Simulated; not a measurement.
**InSbSeS2: what a guessed cell relaxes into**

Where does this trial cell of InSbSeS2 go when cell and atoms are let free?

Program: an electronic-structure code. Level of theory: DFT PBE, scalar-relativistic, plane waves, PAW. These are calculated values, not measurements.

**1. The starting structure**

Symmetry: Pmm2, No. 25, orthorhombic system. The conventional cell has a = 4.873 Å, b = 4.924 Å, c = 4.898 Å, α = 90.00°, β = 90.00°, γ = 90.00°. Around In (site symmetry mm2) lie 4 S at 2.38 to 2.51 Å and 2 Se at 2.47 Å. Around Sb (site symmetry mm2) lie 4 Se at 3.37 to 3.54 Å and 8 S at 3.46 to 3.47 Å. Se (site symmetry mm2) has 2 In at 2.47 Å and 4 Sb at 3.37 to 3.54 Å as nearest neighbours. S (site symmetry mm2) has 2 In at 2.44 Å and 4 Sb at 3.47 Å as nearest neighbours. S (site symmetry mm2) has 2 In at 2.38 to 2.51 Å as nearest neighbours.

As a file:

```cif
data_structure
_symmetry_space_group_name_H-M 'Pmm2'
_symmetry_Int_Tables_number 25
_cell_length_a 4.8733
_cell_length_b 4.9242
_cell_length_c 4.8976
_cell_angle_alpha 90.000
_cell_angle_beta 90.000
_cell_angle_gamma 90.000
_cell_volume 117.53
loop_
_atom_site_label
_atom_site_type_symbol
_atom_site_symmetry_multiplicity
_atom_site_Wyckoff_symbol
_atom_site_fract_x
_atom_site_fract_y
_atom_site_fract_z
_atom_site_occupancy
In1 In 1 d 0.50000 0.50000 0.51132 1
Sb1 Sb 1 a 0.00000 0.00000 0.00446 1
Se1 Se 1 c 0.50000 0.00000 0.48114 1
S1 S 1 b 0.00000 0.50000 0.50484 1
S2 S 1 d 0.50000 0.50000 0.99824 1
```

A structure generator made this guess: species swapped into a database cell of SrTaNO2 (Pmm2, No. 25), with Sb on the Sr sites, In on the Ta sites, Se on the N sites and S on the O sites. Its size is a rough estimate.

**2. A first look at the guess**

input.yaml

```yaml
crystal:
  lattice:
    - [4.87327954, 0.0, 0.0]
    - [0.0, 4.9242252, 0.0]
    - [0.0, 0.0, 4.89757229]
  atoms:
    - { symbol: In, position: [0.5, 0.5, 0.51132101] }
    - { symbol: Sb, position: [0.0, 0.0, 0.004458] }
    - { symbol: Se, position: [0.5, 0.0, 0.481143] }
    - { symbol: S, position: [0.0, 0.5, 0.504843] }
    - { symbol: S, position: [0.5, 0.5, 0.998236] }
basis:
  ecutwfc: 420
kpoints:
  mp_grid: { grid: [4, 4, 4] }
hamiltonian:
  xc: pbe
scf:
  occupations: { method: gaussian, width: 0.1 }
  lower_state_search: "off"
output:
  forces: true
  stress: true
  eigenvalues: true
```

Launch:

```
dft run input.yaml --threads 1 --pin off --max-ram 2560MiB --backend cpu --events-out ev --progress --plain --runs-dir out
```

Standard output, shortened:

```text
[...]
SCF converged after 8 iterations
Free energy (F): -19353.582961 eV
[...]
E sigma→0 (E₀):  -19353.579931 eV
Entropy (-TS):   -0.006060 eV (-1.212 meV/atom)
Fermi energy:    8.173680 eV
[...]
--- Forces (eV/Å), atoms counted from 1 ---
  atom   1  In     0.00000000     0.00000000    -0.49250357
  atom   2  Sb     0.00000000     0.00000000     0.26722278
  atom   3  Se     0.00000000     0.00000000    -0.43688188
  atom   4  S      0.00000000     0.00000000    -0.12468599
  atom   5  S      0.00000000     0.00000000     0.78686713
[...]
--- Stress (GPa, compression-positive) ---
        4.375039       0.000000       0.000000
        0.000000      10.382314       0.000000
        0.000000       0.000000       4.446891
  P = ⅓ Tr σ = 6.4014 GPa (64.014 kbar)
--- Band table (eV; the first three rows and the last of 27) ---
[...]
```

It took 9.7 s on 1 thread of Arm Neoverse V2, shared host; peak memory 0.39 GiB.

Read-out: pressure 6.4 GPa, largest force 0.79 eV/Å, gap on this mesh none (metal). A guess like this is first relaxed loosely on the coarse mesh.

[end of part 1 of 4]
